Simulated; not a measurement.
# PbF4: one atom moved over a plane

This session takes PbF4 and sets out to map the energy of atom 2 (F) over a plane.

Computed with an electronic-structure code (DFT PBEsol, scalar-relativistic, plane waves, PAW, unless a step's input says otherwise).

## 1. The structure to begin with

The structure is tetragonal, space group I4/mmm (No. 139). Conventional cell: a = 4.247 Å, b = 4.247 Å, c = 8.030 Å, α = 90.00°, β = 90.00°, γ = 90.00°. Pb (site symmetry 4/mmm) is surrounded by 6 F at 1.97 to 2.12 Å. F (site symmetry 4mm) is surrounded by 1 Pb at 1.97 Å. F (site symmetry mmm) is surrounded by 2 Pb at 2.12 Å.

Structure file:

```
CELL_PARAMETERS angstrom
-2.12350 2.12350 4.01500
2.12350 -2.12350 4.01500
2.12350 2.12350 -4.01500
ATOMIC_POSITIONS crystal
Pb 0.00000 0.00000 0.00000
F 0.24500 0.24500 0.00000
F 0.75500 0.75500 0.00000
F 0.50000 0.00000 0.50000
F 0.00000 0.50000 0.50000
```

The structure comes from the Crystallography Open Database.

## 2. A first look at the start

Contents of input.yaml:

```yaml
crystal:
  lattice:
    - [-2.1235, 2.1235, 4.015]
    - [2.1235, -2.1235, 4.015]
    - [2.1235, 2.1235, -4.015]
  atoms:
    - { symbol: Pb, position: [0.0, 0.0, 0.0] }
    - { symbol: F, position: [0.245, 0.245, 0.0] }
    - { symbol: F, position: [0.755, 0.755, 0.0] }
    - { symbol: F, position: [0.5, 0.0, 0.5] }
    - { symbol: F, position: [0.0, 0.5, 0.5] }
basis:
  ecutwfc: 420
kpoints:
  mp_grid: { grid: [6, 6, 6] }
hamiltonian:
  xc: pbesol
scf:
  occupations: { method: gaussian, width: 0.1 }
output:
  forces: true
  stress: true
  eigenvalues: true
```

Command:

```sh
$ dft run input.yaml --threads 1 --pin off --max-ram 2560MiB --backend cpu --events-out ev --progress --plain --runs-dir out
```

Log (excerpt; [...] marks lines left out):

```text
[...]
SCF converged after 7 iterations
Free energy (F): -14954.639339 eV
[...]
E sigma→0 (E₀):  -14954.639339 eV
Fermi energy:    2.863972 eV
[...]
--- Forces (eV/Å), atoms counted from 1 ---
  atom   1  Pb    -0.00000000     0.00000000    -0.00000000
  atom   2  F      0.00000000     0.00000000     0.19760686
  atom   3  F      0.00000000     0.00000000    -0.19760686
  atom   4  F      0.00000000     0.00000000     0.00000000
  atom   5  F      0.00000000     0.00000000     0.00000000
[...]
--- Stress (GPa, compression-positive) ---
        4.120631       0.000000      -0.000000
        0.000000       4.120631      -0.000000
        0.000000      -0.000000       2.483843
  P = ⅓ Tr σ = 3.5750 GPa (35.750 kbar)
--- Band table (eV; the first three rows and the last of 30) ---
  k-point 0: bands = ["-19.2505", "-18.9985", "-18.6438", "-17.8756", "-12.1367", "-12.1367", "-12.1197", "-11.3723", "-11.2704", "-2.4516", "-2.4516", "-1.9834", "-1.4519", "0.4044", "0.4044", "0.4561", "0.8807", "0.8807", "0.9144", "1.5580", "1.5580", "3.9336", "12.8838", "13.9443", "13.9443"]
[...]
```

Wall time 1.7 s (1 thread of Intel Xeon 6975P-C (Granite Rapids), shared host); peak memory 0.41 GiB.

No relaxation comes first: the listed cell is the starting point.

## 3. The undisturbed cell

Changes to input.yaml since step 2:

```diff
@@ -14,3 +14,3 @@
 kpoints:
-  mp_grid: { grid: [6, 6, 6] }
+  mp_grid: { grid: [10, 10, 10] }
 hamiltonian:
@@ -18,3 +18,3 @@
 scf:
-  occupations: { method: gaussian, width: 0.1 }
+  occupations: { method: gaussian, width: 0.05 }
 output:
```

Command:

```sh
$ dft run input.yaml --threads 1 --pin off --max-ram 2560MiB --backend cpu --events-out ev --progress --plain --runs-dir out
```

Log (excerpt; [...] marks lines left out):

```text
Warning: RAYON_NUM_THREADS=1 ignored (pool sized by the plan → 1); use --threads N
[...]
Pseudopotentials: kind: paw
Pseudopotential: Pb, paw, valence charge 14, recommended cutoff 420 eV (normal), Pb.paw
Pseudopotential: F, paw, valence charge 7, recommended cutoff 420 eV (normal), F.paw
Functional definition: PBEsol
[...]
Crystal: 5 atoms, lattice volume = 72.419 Å³
Basis set: ecut = 420 eV, 1405 PW (Γ), exchange–correlation on 72×72×72 points (8 copies of the dense FFT grid, shifted against one another)
Bands: 26, of which v1, the nominal top of the filled ones, is band 21 counted from 1 (20 counted from 0)
Symmetry: 16 space group operations
Space group: I4/mmm (ITA 139), of the structure as read, at distance tolerance 4.2e-5 Å
k-points: 102 of 1000
[...]
SCF iter   1: F=—  HF=-14954.666400 eV  |F-HF|=—  |Δ(HF+E_count)|=         —  Δρ=1.50e-2  dr2=9.86e-2  ethr=1.77e-3  ⟨swp⟩=6.5  Hψ=12839  notcnv=0
[...]
SCF iter   7: F=-14954.639291 eV  HF=-14954.639291 eV  |F-HF|=1.64e-8  |Δ(HF+E_count)|=   5.62e-7  Δρ=4.71e-6  dr2=5.79e-9  ethr=2.38e-10  ⟨swp⟩=7.1  Hψ=12256  notcnv=0
[...]
SCF converged after 7 iterations
Free energy (F): -14954.639291 eV
[...]
E sigma→0 (E₀):  -14954.639291 eV
Fermi energy:    2.862731 eV
[...]
--- Forces (eV/Å), atoms counted from 1 ---
  atom   1  Pb    -0.00000000     0.00000000     0.00000000
  atom   2  F     -0.00000000    -0.00000000     0.19765840
  atom   3  F     -0.00000000    -0.00000000    -0.19765840
  atom   4  F      0.00000000     0.00000000     0.00000000
  atom   5  F      0.00000000     0.00000000     0.00000000
[...]
--- Stress (GPa, compression-positive) ---
        4.120336      -0.000000      -0.000000
       -0.000000       4.120336      -0.000000
        0.000000       0.000000       2.484479
  P = ⅓ Tr σ = 3.5751 GPa (35.751 kbar)
--- Band table (eV; the first three rows and the last of 102) ---
[... band rows left out ...]
[...]
```

It took 5.4 s on 1 thread of Intel Xeon 6975P-C (Granite Rapids), shared host; peak memory 0.48 GiB.

The reference gives a free energy of -14954.6393 eV, pressure 3.58 GPa, largest force 0.198 eV/Å and gap on the mesh 2.14 eV.

## 4. Setting up one atom moved over a plane

Atom 2 (F) is moved by p along (1.000, 0.000, 0.000) and q along (0.000, 1.000, 0.000) (Å), all else fixed; its images in the other cells move with it. Points alike by symmetry are run once.

## 5. p = -0.450, q = -0.450

Changes to input.yaml since step 3:

```diff
@@ -7,3 +7,3 @@
     - { symbol: Pb, position: [0.0, 0.0, 0.0] }
-    - { symbol: F, position: [0.245, 0.245, 0.0] }
+    - { symbol: F, position: [0.1390428538, 0.1390428538, -0.2119142924] }
     - { symbol: F, position: [0.755, 0.755, 0.0] }
```

Command:

```sh
$ dft run input.yaml --threads 1 --pin off --max-ram 2560MiB --backend cpu --events-out ev --progress --plain --runs-dir out
```

Log (excerpt; [...] marks lines left out):

```text
Warning: RAYON_NUM_THREADS=1 ignored (pool sized by the plan → 1); use --threads N
[...]
Pseudopotentials: kind: paw
Pseudopotential: Pb, paw, valence charge 14, recommended cutoff 420 eV (normal), Pb.paw
Pseudopotential: F, paw, valence charge 7, recommended cutoff 420 eV (normal), F.paw
Functional definition: PBEsol
[...]
Crystal: 5 atoms, lattice volume = 72.419 Å³
Basis set: ecut = 420 eV, 1405 PW (Γ), exchange–correlation on 72×72×72 points (8 copies of the dense FFT grid, shifted against one another)
Bands: 26, of which v1, the nominal top of the filled ones, is band 21 counted from 1 (20 counted from 0)
Symmetry: 2 space group operations
Space group: Cm (ITA 8), of the structure as read, at distance tolerance 4.2e-5 Å
k-points: 282 of 1000 (time reversal used)
[...]
SCF iter   1: F=—  HF=-14954.254533 eV  |F-HF|=—  |Δ(HF+E_count)|=         —  Δρ=1.49e-2  dr2=9.33e-2  ethr=1.77e-3  ⟨swp⟩=6.5  Hψ=35737  notcnv=0
[...]
SCF iter   8: F=-14954.228590 eV  HF=-14954.228590 eV  |F-HF|=1.64e-8  |Δ(HF+E_count)|=   2.39e-7  Δρ=6.68e-6  dr2=1.67e-8  ethr=2.38e-10  ⟨swp⟩=6.8  Hψ=32958  notcnv=0
[...]
SCF converged after 8 iterations
Free energy (F): -14954.228590 eV
[...]
E sigma→0 (E₀):  -14954.228590 eV
Fermi energy:    2.994586 eV
[...]
--- Forces (eV/Å), atoms counted from 1 ---
  atom   1  Pb    -0.15284315    -0.15284315     1.45992826
  atom   2  F      1.14911171     1.14911171    -1.09921196
  atom   3  F     -0.47758829    -0.47758829    -0.26135827
  atom   4  F     -0.00363394    -0.51507540    -0.04968280
  atom   5  F     -0.51507540    -0.00363394    -0.04968280
[...]
--- Stress (GPa, compression-positive) ---
        4.801281       0.388224       2.356754
        0.388224       4.801281       2.356754
        2.356754       2.356754      -1.643093
  P = ⅓ Tr σ = 2.6532 GPa (26.532 kbar)
--- Band table (eV; the first three rows and the last of 282) ---
[... band rows left out ...]
[...]
```

Wall time 28 s (1 thread of Intel Xeon 6975P-C (Granite Rapids), shared host); peak memory 0.76 GiB.

## 6. p = -0.450, q = 0.000

Changes to input.yaml since step 5:

```diff
@@ -7,3 +7,3 @@
     - { symbol: Pb, position: [0.0, 0.0, 0.0] }
-    - { symbol: F, position: [0.1390428538, 0.1390428538, -0.2119142924] }
+    - { symbol: F, position: [0.245, 0.1390428538, -0.1059571462] }
     - { symbol: F, position: [0.755, 0.755, 0.0] }
```

Command:

```sh
$ dft run input.yaml --threads 1 --pin off --max-ram 2560MiB --backend cpu --events-out ev --progress --plain --runs-dir out
```

Log (excerpt; [...] marks lines left out):

```text
[...]
SCF converged after 7 iterations
Free energy (F): -14954.466760 eV
[...]
E sigma→0 (E₀):  -14954.466760 eV
Fermi energy:    2.879750 eV
[...]
--- Forces (eV/Å), atoms counted from 1 ---
  atom   1  Pb    -0.01326676     0.00000000     0.85807819
  atom   2  F      0.87411415     0.00000000    -0.54337209
  atom   3  F     -0.25017388     0.00000000    -0.24186856
  atom   4  F     -0.02963096     0.00000000     0.09215916
  atom   5  F     -0.58102858     0.00000000    -0.16496434
[...]
--- Stress (GPa, compression-positive) ---
        3.969189       0.000000       2.240487
        0.000000       4.645286       0.000000
        2.240493       0.000000      -0.096644
  P = ⅓ Tr σ = 2.8393 GPa (28.393 kbar)
--- Band table (eV; the first three rows and the last of 282) ---
  k-point 0: bands = ["-19.2704", "-19.0196", "-18.4709", "-17.6464", "-12.1611", "-12.1330", "-12.1202", "-11.4306", "-11.2965", "-2.5139", "-2.4857", "-1.9053", "-1.3851", "0.2946", "0.3709", "0.4230", "0.8709", "0.8945", "1.2362", "1.8023", "1.8236", "3.7627", "12.7691", "13.6282", "13.8792"]
[...]
```

Wall time 24 s (1 thread of Intel Xeon 6975P-C (Granite Rapids), shared host); peak memory 0.77 GiB.

## 7. p = -0.450, q = -0.225

Changes to input.yaml since step 6:

```diff
@@ -7,3 +7,3 @@
     - { symbol: Pb, position: [0.0, 0.0, 0.0] }
-    - { symbol: F, position: [0.245, 0.1390428538, -0.1059571462] }
+    - { symbol: F, position: [0.1920214269, 0.1390428538, -0.1589357193] }
     - { symbol: F, position: [0.755, 0.755, 0.0] }
```

Command:

```sh
$ dft run input.yaml --threads 1 --pin off --max-ram 2560MiB --backend cpu --events-out ev --progress --plain --runs-dir out
```

Log (excerpt; [...] marks lines left out):

```text
Warning: RAYON_NUM_THREADS=1 ignored (pool sized by the plan → 1); use --threads N
[...]
Pseudopotentials: kind: paw
Pseudopotential: Pb, paw, valence charge 14, recommended cutoff 420 eV (normal), Pb.paw
Pseudopotential: F, paw, valence charge 7, recommended cutoff 420 eV (normal), F.paw
Functional definition: PBEsol
[...]
Crystal: 5 atoms, lattice volume = 72.419 Å³
Basis set: ecut = 420 eV, 1405 PW (Γ), exchange–correlation on 72×72×72 points (8 copies of the dense FFT grid, shifted against one another)
Bands: 26, of which v1, the nominal top of the filled ones, is band 21 counted from 1 (20 counted from 0)
Symmetry: 1 space group operations
Space group: P1 (ITA 1), of the structure as read, at distance tolerance 4.2e-5 Å
k-points: 504 of 1000 (time reversal used)
[...]
SCF iter   1: F=—  HF=-14954.437799 eV  |F-HF|=—  |Δ(HF+E_count)|=         —  Δρ=1.49e-2  dr2=9.60e-2  ethr=1.77e-3  ⟨swp⟩=6.5  Hψ=63578  notcnv=0
[...]
SCF iter   8: F=-14954.411338 eV  HF=-14954.411338 eV  |F-HF|=1.36e-8  |Δ(HF+E_count)|=   1.79e-7  Δρ=5.49e-6  dr2=1.11e-8  ethr=2.38e-10  ⟨swp⟩=6.3  Hψ=54858  notcnv=0
[...]
SCF converged after 8 iterations
Free energy (F): -14954.411338 eV
[...]
E sigma→0 (E₀):  -14954.411338 eV
Fermi energy:    2.922901 eV
[...]
--- Forces (eV/Å), atoms counted from 1 ---
  atom   1  Pb    -0.05400350    -0.04123431     1.03139752
  atom   2  F      0.94462988     0.50583587    -0.70608863
  atom   3  F     -0.30289809    -0.21513829    -0.24718758
  atom   4  F     -0.02336580    -0.25628829     0.05761354
  atom   5  F     -0.56439077     0.00680933    -0.13574234
[...]
--- Stress (GPa, compression-positive) ---
        4.144729       0.159238       2.293974
        0.159238       4.701896       0.973105
        2.293976       0.973105      -0.594588
  P = ⅓ Tr σ = 2.7507 GPa (27.507 kbar)
--- Band table (eV; the first three rows and the last of 504) ---
[... band rows left out ...]
[...]
```

It took 43 s on 1 thread of Intel Xeon 6975P-C (Granite Rapids), shared host; peak memory 1.1 GiB.

## 8. Point p = -0.225, q = 0.000

Changes to input.yaml since step 7:

```diff
@@ -7,3 +7,3 @@
     - { symbol: Pb, position: [0.0, 0.0, 0.0] }
-    - { symbol: F, position: [0.1920214269, 0.1390428538, -0.1589357193] }
+    - { symbol: F, position: [0.245, 0.1920214269, -0.0529785731] }
     - { symbol: F, position: [0.755, 0.755, 0.0] }
```

Command:

```sh
$ dft run input.yaml --threads 1 --pin off --max-ram 2560MiB --backend cpu --events-out ev --progress --plain --runs-dir out
```

Log (excerpt; [...] marks lines left out):

```text
Warning: RAYON_NUM_THREADS=1 ignored (pool sized by the plan → 1); use --threads N
[...]
Pseudopotentials: kind: paw
Pseudopotential: Pb, paw, valence charge 14, recommended cutoff 420 eV (normal), Pb.paw
Pseudopotential: F, paw, valence charge 7, recommended cutoff 420 eV (normal), F.paw
Functional definition: PBEsol
[...]
Crystal: 5 atoms, lattice volume = 72.419 Å³
Basis set: ecut = 420 eV, 1405 PW (Γ), exchange–correlation on 72×72×72 points (8 copies of the dense FFT grid, shifted against one another)
Bands: 26, of which v1, the nominal top of the filled ones, is band 21 counted from 1 (20 counted from 0)
Symmetry: 2 space group operations
Space group: Cm (ITA 8), of the structure as read, at distance tolerance 4.2e-5 Å
k-points: 282 of 1000 (time reversal used)
[...]
SCF iter   1: F=—  HF=-14954.628023 eV  |F-HF|=—  |Δ(HF+E_count)|=         —  Δρ=1.49e-2  dr2=9.80e-2  ethr=1.77e-3  ⟨swp⟩=6.4  Hψ=35470  notcnv=0
[...]
SCF iter   8: F=-14954.601093 eV  HF=-14954.601093 eV  |F-HF|=9.02e-9  |Δ(HF+E_count)|=   2.21e-8  Δρ=4.04e-6  dr2=4.35e-9  ethr=2.38e-10  ⟨swp⟩=3.3  Hψ=28083  notcnv=0
[...]
SCF converged after 8 iterations
Free energy (F): -14954.601093 eV
[...]
E sigma→0 (E₀):  -14954.601093 eV
Fermi energy:    2.865162 eV
[...]
--- Forces (eV/Å), atoms counted from 1 ---
  atom   1  Pb     0.05088882     0.00000000     0.24699726
  atom   2  F      0.35548768     0.00000000    -0.02027413
  atom   3  F     -0.11369172     0.00000000    -0.20972603
  atom   4  F     -0.00828074     0.00000000     0.02303482
  atom   5  F     -0.28439958     0.00000000    -0.04003012
[...]
--- Stress (GPa, compression-positive) ---
        4.111612       0.000000       0.800502
        0.000000       4.235369       0.000000
        0.800503       0.000000       1.698343
  P = ⅓ Tr σ = 3.3484 GPa (33.484 kbar)
--- Band table (eV; the first three rows and the last of 282) ---
[... band rows left out ...]
[...]
```

Run time: 27 s. Hardware: 1 thread of Intel Xeon 6975P-C (Granite Rapids), shared host; peak memory 0.76 GiB.

## 9. Point p = -0.225, q = -0.225

Changes to input.yaml since step 8:

```diff
@@ -7,3 +7,3 @@
     - { symbol: Pb, position: [0.0, 0.0, 0.0] }
-    - { symbol: F, position: [0.245, 0.1920214269, -0.0529785731] }
+    - { symbol: F, position: [0.1920214269, 0.1920214269, -0.1059571462] }
     - { symbol: F, position: [0.755, 0.755, 0.0] }
```

Command:

```sh
$ dft run input.yaml --threads 1 --pin off --max-ram 2560MiB --backend cpu --events-out ev --progress --plain --runs-dir out
```

Log (excerpt; [...] marks lines left out):

```text
Warning: RAYON_NUM_THREADS=1 ignored (pool sized by the plan → 1); use --threads N
[...]
Pseudopotentials: kind: paw
Pseudopotential: Pb, paw, valence charge 14, recommended cutoff 420 eV (normal), Pb.paw
Pseudopotential: F, paw, valence charge 7, recommended cutoff 420 eV (normal), F.paw
Functional definition: PBEsol
[...]
Crystal: 5 atoms, lattice volume = 72.419 Å³
Basis set: ecut = 420 eV, 1405 PW (Γ), exchange–correlation on 72×72×72 points (8 copies of the dense FFT grid, shifted against one another)
Bands: 26, of which v1, the nominal top of the filled ones, is band 21 counted from 1 (20 counted from 0)
Symmetry: 2 space group operations
Space group: Cm (ITA 8), of the structure as read, at distance tolerance 4.2e-5 Å
k-points: 282 of 1000 (time reversal used)
[...]
SCF iter   1: F=—  HF=-14954.585014 eV  |F-HF|=—  |Δ(HF+E_count)|=         —  Δρ=1.49e-2  dr2=9.74e-2  ethr=1.77e-3  ⟨swp⟩=6.4  Hψ=35535  notcnv=0
[...]
SCF iter   8: F=-14954.558258 eV  HF=-14954.558258 eV  |F-HF|=1.51e-8  |Δ(HF+E_count)|=   5.39e-8  Δρ=5.15e-6  dr2=7.97e-9  ethr=2.38e-10  ⟨swp⟩=6.0  Hψ=29461  notcnv=0
[...]
SCF converged after 8 iterations
Free energy (F): -14954.558258 eV
[...]
E sigma→0 (E₀):  -14954.558258 eV
Fermi energy:    2.885242 eV
[...]
--- Forces (eV/Å), atoms counted from 1 ---
  atom   1  Pb     0.02439388     0.02439388     0.47294915
  atom   2  F      0.39534437     0.39534437    -0.22185524
  atom   3  F     -0.13779703    -0.13779703    -0.22000003
  atom   4  F     -0.00467020    -0.27728112    -0.01554682
  atom   5  F     -0.27728112    -0.00467020    -0.01554682
[...]
--- Stress (GPa, compression-positive) ---
        4.238645       0.080377       0.858430
        0.080377       4.238645       0.858430
        0.858432       0.858432       0.993711
  P = ⅓ Tr σ = 3.1570 GPa (31.570 kbar)
--- Band table (eV; the first three rows and the last of 282) ---
[... band rows left out ...]
[...]
```

Run time: 25 s. Hardware: 1 thread of Intel Xeon 6975P-C (Granite Rapids), shared host; peak memory 0.76 GiB.

## 10. All points together

Energy above the undisturbed cell in eV/cell; points alike by symmetry are filled in, and a dash was not computed:

```
 p \ q  -0.450  -0.225  0.000  0.225  0.450
-0.450   0.411   0.228  0.173  0.228  0.411
-0.225   0.228   0.081  0.038  0.081  0.228
 0.000   0.173   0.038  0.000  0.038  0.173
 0.225   0.228   0.081  0.038  0.081  0.228
 0.450   0.411   0.228  0.173  0.228  0.411
```

Pressure in GPa:

| p \ q | -0.450 | -0.225 | 0.000 | 0.225 | 0.450 |
| --- | --- | --- | --- | --- | --- |
| -0.450 | 2.7 | 2.8 | 2.8 | 2.8 | 2.7 |
| -0.225 | 2.8 | 3.2 | 3.3 | 3.2 | 2.8 |
| 0.000 | 2.8 | 3.3 | 3.6 | 3.3 | 2.8 |
| 0.225 | 2.8 | 3.2 | 3.3 | 3.2 | 2.8 |
| 0.450 | 2.7 | 2.8 | 2.8 | 2.8 | 2.7 |

Gap on the mesh in eV:

```
 p \ q  -0.450  -0.225  0.000  0.225  0.450
-0.450    1.25    1.60   1.77   1.60   1.25
-0.225    1.60    1.92   2.05   1.92   1.60
 0.000    1.77    2.05   2.14   2.05   1.77
 0.225    1.60    1.92   2.05   1.92   1.60
 0.450    1.25    1.60   1.77   1.60   1.25
```

## 11. Summary of results

| quantity | value |
| --- | --- |
| highest point | 0.411 eV/cell at (p, q) = (-0.450, -0.450) |
| lowest point away from the origin | 0.038 eV/cell at (-0.225, 0.000) |

What this shows: The undisturbed cell is the lowest computed point. The gap on the mesh runs from 1.25 to 2.14 eV over the map. Spin-orbit coupling is left out, which matters for the bands of Pb.

The gaps are Kohn-Sham values of a semilocal functional, not quasiparticle or optical gaps. 
